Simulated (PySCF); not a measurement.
# r2SCAN/cc-pVDZ run of GaPH3Cl3 (SMILES [PH3+][Ga-]([Cl])([Cl])[Cl])

Aim: the energy change on altering one bond length of GaPH3Cl3 at r2SCAN/cc-pVDZ, from 2 runs. 

Program for the calculation: PySCF 2.14.0.

2 further runs of the same task are left out: 2 set aside as unsound or not needed.

**1. The structure to begin with**

GaPH3Cl3: 8 atoms, total charge 0, spin state singlet. SMILES: `[PH3+][Ga-]([Cl])([Cl])[Cl]`. The shape is that of a PBE0-D4/def2-TZVP optimisation.

Bond lengths: P1–Ga2 2.487 Å, Ga2–Cl3 2.153 Å, Ga2–Cl4 2.153 Å, Ga2–Cl5 2.153 Å, P1–H6 1.407 Å, P1–H7 1.407 Å, P1–H8 1.407 Å. Some angles: P1–Ga2–Cl3 100.2°, P1–Ga2–Cl4 100.2°, P1–Ga2–Cl5 100.2°, Cl3–Ga2–Cl4 117.0°, Cl3–Ga2–Cl5 116.9°, Cl4–Ga2–Cl5 116.9°, Ga2–P1–H6 117.3°, Ga2–P1–H7 117.1°, Ga2–P1–H8 117.1°, H6–P1–H7 100.8°.

**2. The energy at r2SCAN/cc-pVDZ**

File run.py:

```python
from pyscf import gto, dft

system = gto.M(
    atom='''
P   -1.022900  -0.126700   0.469800
Ga   1.222800   0.133700  -0.565700
Cl   2.062900  -1.803600  -0.144000
Cl   0.659500   0.530100  -2.605600
Cl   1.978300   1.794200   0.577800
H   -1.882300   0.986400   0.432900
H   -1.065100  -0.446800   1.839000
H   -1.861100  -1.124400  -0.060100
''',
    verbose=4,
    basis='cc-pvdz',
    max_memory=1860,
)

ks = dft.RKS(system, xc='r2scan')
ks.grids.level = 5
ks.conv_tol = 1e-10
ks.kernel()
if not ks.converged:
    ks = ks.newton().run(ks.mo_coeff, ks.mo_occ)

energy = ks.e_tot
print(f'total energy: {energy:.8f} hartree')
```

Command:

```console
$ OMP_NUM_THREADS=1 python run.py
```

Output:

```text
PySCF version 2.14.0

[INPUT] num. atoms = 8
[INPUT] num. electrons = 100
[INPUT] charge = 0
[INPUT] spin (= nelec alpha-beta = 2S) = 0
[INPUT] symmetry False subgroup None
[INPUT] Mole.unit = angstrom
[INPUT] Symbol           X                Y                Z      unit          X                Y                Z       unit  Magmom
[INPUT]  1 P     -1.022900000000  -0.126700000000   0.469800000000 AA   -1.933000852818  -0.239428299982   0.887793333321 Bohr   0.0
[INPUT]  2 Ga     1.222800000000   0.133700000000  -0.565700000000 AA    2.310757105118   0.252656382854  -1.069018068666 Bohr   0.0
[INPUT]  3 Cl     2.062900000000  -1.803600000000  -0.144000000000 AA    3.898316022365  -3.408310038266  -0.272120561937 Bohr   0.0
[INPUT]  4 Cl     0.659500000000   0.530100000000  -2.605600000000 AA    1.246274379151   1.001743818632  -4.923870390167 Bohr   0.0
[INPUT]  5 Cl     1.978300000000   1.794200000000   0.577800000000 AA    3.738445192227   3.390546612695   1.091883754774 Bohr   0.0
[INPUT]  6 H     -1.882300000000   0.986400000000   0.432900000000 AA   -3.557031484269   1.864025849271   0.818062439324 Bohr   0.0
[INPUT]  7 H     -1.065100000000  -0.446800000000   1.839000000000 AA   -2.012747295274  -0.844329632456   3.475206343075 Bohr   0.0
[INPUT]  8 H     -1.861100000000  -1.124400000000  -0.060100000000 AA   -3.516969290428  -2.124808054461  -0.113572540086 Bohr   0.0

nuclear repulsion = 777.473017595367
number of shells = 35
number of NR pGTOs = 262
number of NR cGTOs = 114
basis = cc-pvdz
ecp = {}

******** <class 'pyscf.dft.rks.RKS'> ********
method = RKS
initial guess = minao
damping factor = 0
level_shift factor = 0
DIIS = <class 'pyscf.scf.diis.CDIIS'>
diis_start_cycle = 1
diis_space = 8
diis_damp = 0
SCF conv_tol = 1e-10
SCF conv_tol_grad = None
SCF max_cycles = 50
direct_scf = True
direct_scf_tol = 1e-13
XC library pyscf.dft.libxc version 7.0.0
    S. Lehtola, C. Steigemann, M. J.T. Oliveira, and M. A.L. Marques.,  SoftwareX 7, 1–5 (2018)
XC functionals = r2scan
    J. W. Furness, A. D. Kaplan, J. Ning, J. P. Perdew, and J. Sun.,  J. Phys. Chem. Lett. 11, 8208-8215 (2020)
    J. W. Furness, A. D. Kaplan, J. Ning, J. P. Perdew, and J. Sun.,  J. Phys. Chem. Lett. 11, 9248-9248 (2020)
    J. W. Furness, A. D. Kaplan, J. Ning, J. P. Perdew, and J. Sun.,  J. Phys. Chem. Lett. 11, 8208-8215 (2020)
    J. W. Furness, A. D. Kaplan, J. Ning, J. P. Perdew, and J. Sun.,  J. Phys. Chem. Lett. 11, 9248-9248 (2020)
radial grids:
    Treutler-Ahlrichs [JCP 102, 346 (1995); DOI:10.1063/1.469408] (M4) radial grids

becke partition: Becke, JCP 88, 2547 (1988); DOI:10.1063/1.454033
pruning grids: <function nwchem_prune>
grids dens level: 5
symmetrized grids: False
atomic radii adjust function: <function treutler_atomic_radii_adjust>
small_rho_cutoff = 0
Set gradient conv threshold to 1e-05
Initial guess from minao.
tot grids = 288632
init E= -3648.38397416116
  HOMO = -0.315626328777015  LUMO = -0.0787247664313746  gap/eV = 6.44642
cycle= 1 E= -3648.55890425036  delta_E= -0.175  |g|= 0.508  |ddm|= 2.28
  HOMO = -0.226211309098034  LUMO = -0.0757722755432167  gap/eV = 4.09365
cycle= 2 E= -3648.45727272465  delta_E= 0.102  |g|= 0.767  |ddm|= 1.37
  HOMO = -0.268310691432311  LUMO = -0.0424153717696263  gap/eV = 6.14692
cycle= 3 E= -3648.63270095831  delta_E= -0.175  |g|= 0.0874  |ddm|= 0.867
  HOMO = -0.277378696558936  LUMO = -0.0541338920881533  gap/eV = 6.07480
cycle= 4 E= -3648.63510487237  delta_E= -0.0024  |g|= 0.0178  |ddm|= 0.103
  HOMO = -0.275252086486896  LUMO = -0.0518459243215963  gap/eV = 6.07919
cycle= 5 E= -3648.63519837892  delta_E= -9.35e-05  |g|= 0.00389  |ddm|= 0.0219
  HOMO = -0.27576179749298  LUMO = -0.052181379138954  gap/eV = 6.08393
cycle= 6 E= -3648.63520251012  delta_E= -4.13e-06  |g|= 0.00058  |ddm|= 0.00546
  HOMO = -0.275719856215165  LUMO = -0.0521270318342144  gap/eV = 6.08427
cycle= 7 E= -3648.6352026132  delta_E= -1.03e-07  |g|= 0.000172  |ddm|= 0.000844
  HOMO = -0.275715329013222  LUMO = -0.0521157696519645  gap/eV = 6.08445
cycle= 8 E= -3648.63520262332  delta_E= -1.01e-08  |g|= 2.24e-05  |ddm|= 0.000203
  HOMO = -0.275716380986335  LUMO = -0.0521179872775241  gap/eV = 6.08442
cycle= 9 E= -3648.63520262348  delta_E= -1.67e-10  |g|= 6.19e-06  |ddm|= 2.6e-05
  HOMO = -0.275716452939488  LUMO = -0.0521183856435647  gap/eV = 6.08441
cycle= 10 E= -3648.6352026235  delta_E= -2e-11  |g|= 6.84e-07  |ddm|= 6.86e-06
  HOMO = -0.275716447308006  LUMO = -0.0521184248988273  gap/eV = 6.08441
Extra cycle  E= -3648.63520262351  delta_E= -2.73e-12  |g|= 7.56e-07  |ddm|= 1.69e-06
converged SCF energy = -3648.63520262351
total energy: -3648.63520262 hartree
```

Wall time 45 s (1 thread of Intel Xeon Platinum 8375C at 2.90GHz (Ice Lake), shared host); peak memory 0.66 GiB.

**3. The distorted shape, same level**

File calc.py:

```python
from pyscf import gto, dft

mol = gto.M(
    atom=[
    ('P', (-0.765058, -0.460659, 0.480871)),
    ('Ga', (1.480642, -0.200259, -0.554629)),
    ('Cl', (2.320742, -2.137559, -0.132929)),
    ('Cl', (0.917342, 0.196141, -2.594529)),
    ('Cl', (2.236142, 1.460241, 0.588871)),
    ('H', (-1.882300, 0.986400, 0.432900)),
    ('H', (-0.807258, -0.780759, 1.850071)),
    ('H', (-1.603258, -1.458359, -0.049029)),
],
    basis='cc-pvdz',
    spin=0,
    verbose=4,
    max_memory=1860,
)

ks = dft.RKS(mol, xc='r2scan')
ks.conv_tol = 1e-10
ks.grids.level = 5
ks.kernel()
if not ks.converged:
    ks = ks.newton().run(ks.mo_coeff, ks.mo_occ)

e_final = ks.e_tot
print('Final energy', e_final)
```

Command:

```console
$ OMP_NUM_THREADS=1 python calc.py
```

Output:

```text
PySCF version 2.14.0

[INPUT] num. atoms = 8
[INPUT] num. electrons = 100
[INPUT] charge = 0
[INPUT] spin (= nelec alpha-beta = 2S) = 0
[INPUT] symmetry False subgroup None
[INPUT] Mole.unit = angstrom
[INPUT] Symbol           X                Y                Z      unit          X                Y                Z       unit  Magmom
[INPUT]  1 P     -0.765058000000  -0.460659000000   0.480871000000 AA   -1.445750089407  -0.870519346816   0.908714491246 Bohr   0.0
[INPUT]  2 Ga     1.480642000000  -0.200259000000  -0.554629000000 AA    2.798007868528  -0.378434663979  -1.048096910741 Bohr   0.0
[INPUT]  3 Cl     2.320742000000  -2.137559000000  -0.132929000000 AA    4.385566785775  -4.039401085099  -0.251199404012 Bohr   0.0
[INPUT]  4 Cl     0.917342000000   0.196141000000  -2.594529000000 AA    1.733525142561   0.370652771798  -4.902949232242 Bohr   0.0
[INPUT]  5 Cl     2.236142000000   1.460241000000   0.588871000000 AA    4.225695955637   2.759455565861   1.112804912699 Bohr   0.0
[INPUT]  6 H     -1.882300000000   0.986400000000   0.432900000000 AA   -3.557031484269   1.864025849271   0.818062439324 Bohr   0.0
[INPUT]  7 H     -0.807258000000  -0.780759000000   1.850071000000 AA   -1.525496531864  -1.475420679289   3.496127501000 Bohr   0.0
[INPUT]  8 H     -1.603258000000  -1.458359000000  -0.049029000000 AA   -3.029718527018  -2.755899101295  -0.092651382161 Bohr   0.0

nuclear repulsion = 775.307150038375
number of shells = 35
number of NR pGTOs = 262
number of NR cGTOs = 114
basis = cc-pvdz
ecp = {}

******** <class 'pyscf.dft.rks.RKS'> ********
method = RKS
initial guess = minao
damping factor = 0
level_shift factor = 0
DIIS = <class 'pyscf.scf.diis.CDIIS'>
diis_start_cycle = 1
diis_space = 8
diis_damp = 0
SCF conv_tol = 1e-10
SCF conv_tol_grad = None
SCF max_cycles = 50
direct_scf = True
direct_scf_tol = 1e-13
XC library pyscf.dft.libxc version 7.0.0
    S. Lehtola, C. Steigemann, M. J.T. Oliveira, and M. A.L. Marques.,  SoftwareX 7, 1–5 (2018)
XC functionals = r2scan
    J. W. Furness, A. D. Kaplan, J. Ning, J. P. Perdew, and J. Sun.,  J. Phys. Chem. Lett. 11, 8208-8215 (2020)
    J. W. Furness, A. D. Kaplan, J. Ning, J. P. Perdew, and J. Sun.,  J. Phys. Chem. Lett. 11, 9248-9248 (2020)
    J. W. Furness, A. D. Kaplan, J. Ning, J. P. Perdew, and J. Sun.,  J. Phys. Chem. Lett. 11, 8208-8215 (2020)
    J. W. Furness, A. D. Kaplan, J. Ning, J. P. Perdew, and J. Sun.,  J. Phys. Chem. Lett. 11, 9248-9248 (2020)
radial grids:
    Treutler-Ahlrichs [JCP 102, 346 (1995); DOI:10.1063/1.469408] (M4) radial grids

becke partition: Becke, JCP 88, 2547 (1988); DOI:10.1063/1.454033
pruning grids: <function nwchem_prune>
grids dens level: 5
symmetrized grids: False
atomic radii adjust function: <function treutler_atomic_radii_adjust>
small_rho_cutoff = 0
Set gradient conv threshold to 1e-05
[... 1 set-up line as earlier in the session ...]
tot grids = 288632
init E= -3648.28134906807
  HOMO = -0.308753884657295  LUMO = -0.0949817735999705  gap/eV = 5.81704
cycle= 1 E= -3648.51934240337  delta_E= -0.238  |g|= 0.509  |ddm|= 2.26
  HOMO = -0.224348675333483  LUMO = -0.157925168241137  gap/eV = 1.80748
cycle= 2 E= -3648.40963617532  delta_E= 0.11  |g|= 0.779  |ddm|= 1.43
  HOMO = -0.269285017104492  LUMO = -0.11731027309136  gap/eV = 4.13544
cycle= 3 E= -3648.59487260339  delta_E= -0.185  |g|= 0.0933  |ddm|= 0.915
  HOMO = -0.278830210224623  LUMO = -0.121393253594806  gap/eV = 4.28408
cycle= 4 E= -3648.59762999732  delta_E= -0.00276  |g|= 0.0254  |ddm|= 0.119
  HOMO = -0.276228319224508  LUMO = -0.121964947321405  gap/eV = 4.19772
cycle= 5 E= -3648.5978427882  delta_E= -0.000213  |g|= 0.00843  |ddm|= 0.0371
  HOMO = -0.276517116239857  LUMO = -0.121655317621577  gap/eV = 4.21400
cycle= 6 E= -3648.59787247805  delta_E= -2.97e-05  |g|= 0.00226  |ddm|= 0.0122
  HOMO = -0.276665506282946  LUMO = -0.121587776345288  gap/eV = 4.21988
cycle= 7 E= -3648.59787455796  delta_E= -2.08e-06  |g|= 0.000426  |ddm|= 0.0031
  HOMO = -0.276651506081109  LUMO = -0.12158062752268  gap/eV = 4.21969
cycle= 8 E= -3648.59787461305  delta_E= -5.51e-08  |g|= 0.000157  |ddm|= 0.000654
  HOMO = -0.276642587318999  LUMO = -0.121577892730647  gap/eV = 4.21953
cycle= 9 E= -3648.59787462097  delta_E= -7.92e-09  |g|= 2.04e-05  |ddm|= 0.000202
  HOMO = -0.276643865638522  LUMO = -0.121576051836773  gap/eV = 4.21961
cycle= 10 E= -3648.59787462111  delta_E= -1.38e-10  |g|= 7.31e-06  |ddm|= 3.05e-05
  HOMO = -0.276643771686981  LUMO = -0.121577414570624  gap/eV = 4.21957
cycle= 11 E= -3648.59787462113  delta_E= -2.55e-11  |g|= 9.2e-07  |ddm|= 9.7e-06
  HOMO = -0.276643959976093  LUMO = -0.121577443837993  gap/eV = 4.21957
Extra cycle  E= -3648.59787462114  delta_E= -7.28e-12  |g|= 9.12e-07  |ddm|= 1.91e-06
converged SCF energy = -3648.59787462114
Final energy -3648.597874621139
```

It took 51 s on 1 thread of Intel Xeon Platinum 8375C at 2.90GHz (Ice Lake), shared host; peak memory 0.66 GiB.

**4. What came out**

Level: r2SCAN/cc-pVDZ.

| quantity | value |
| --- | --- |
| first shape: total energy | -3648.63520 Eh |
| first shape: dipole moment | 6.24 D |
| first shape: HOMO energy | -7.50 eV |
| first shape: LUMO energy | -1.42 eV |
| first shape: HOMO–LUMO gap | 6.08 eV |
| distorted shape: total energy | -3648.59787 Eh |
| distorted shape: dipole moment | 6.06 D |
| distorted shape: HOMO energy | -7.53 eV |
| distorted shape: LUMO energy | -3.31 eV |
| distorted shape: HOMO–LUMO gap | 4.22 eV |
| energy change with the P1–H6 bond stretched from 1.407 to 1.829 Å | 1.016 eV |

With the P1–H6 bond stretched from 1.407 to 1.829 Å the energy rises by 1.02 eV (23 kcal/mol). The first shape isn't relaxed at this level, so the change isn't measured from a minimum. Mulliken charges (distorted shape) run from -0.27 on Cl5 to +0.49 on Ga2.
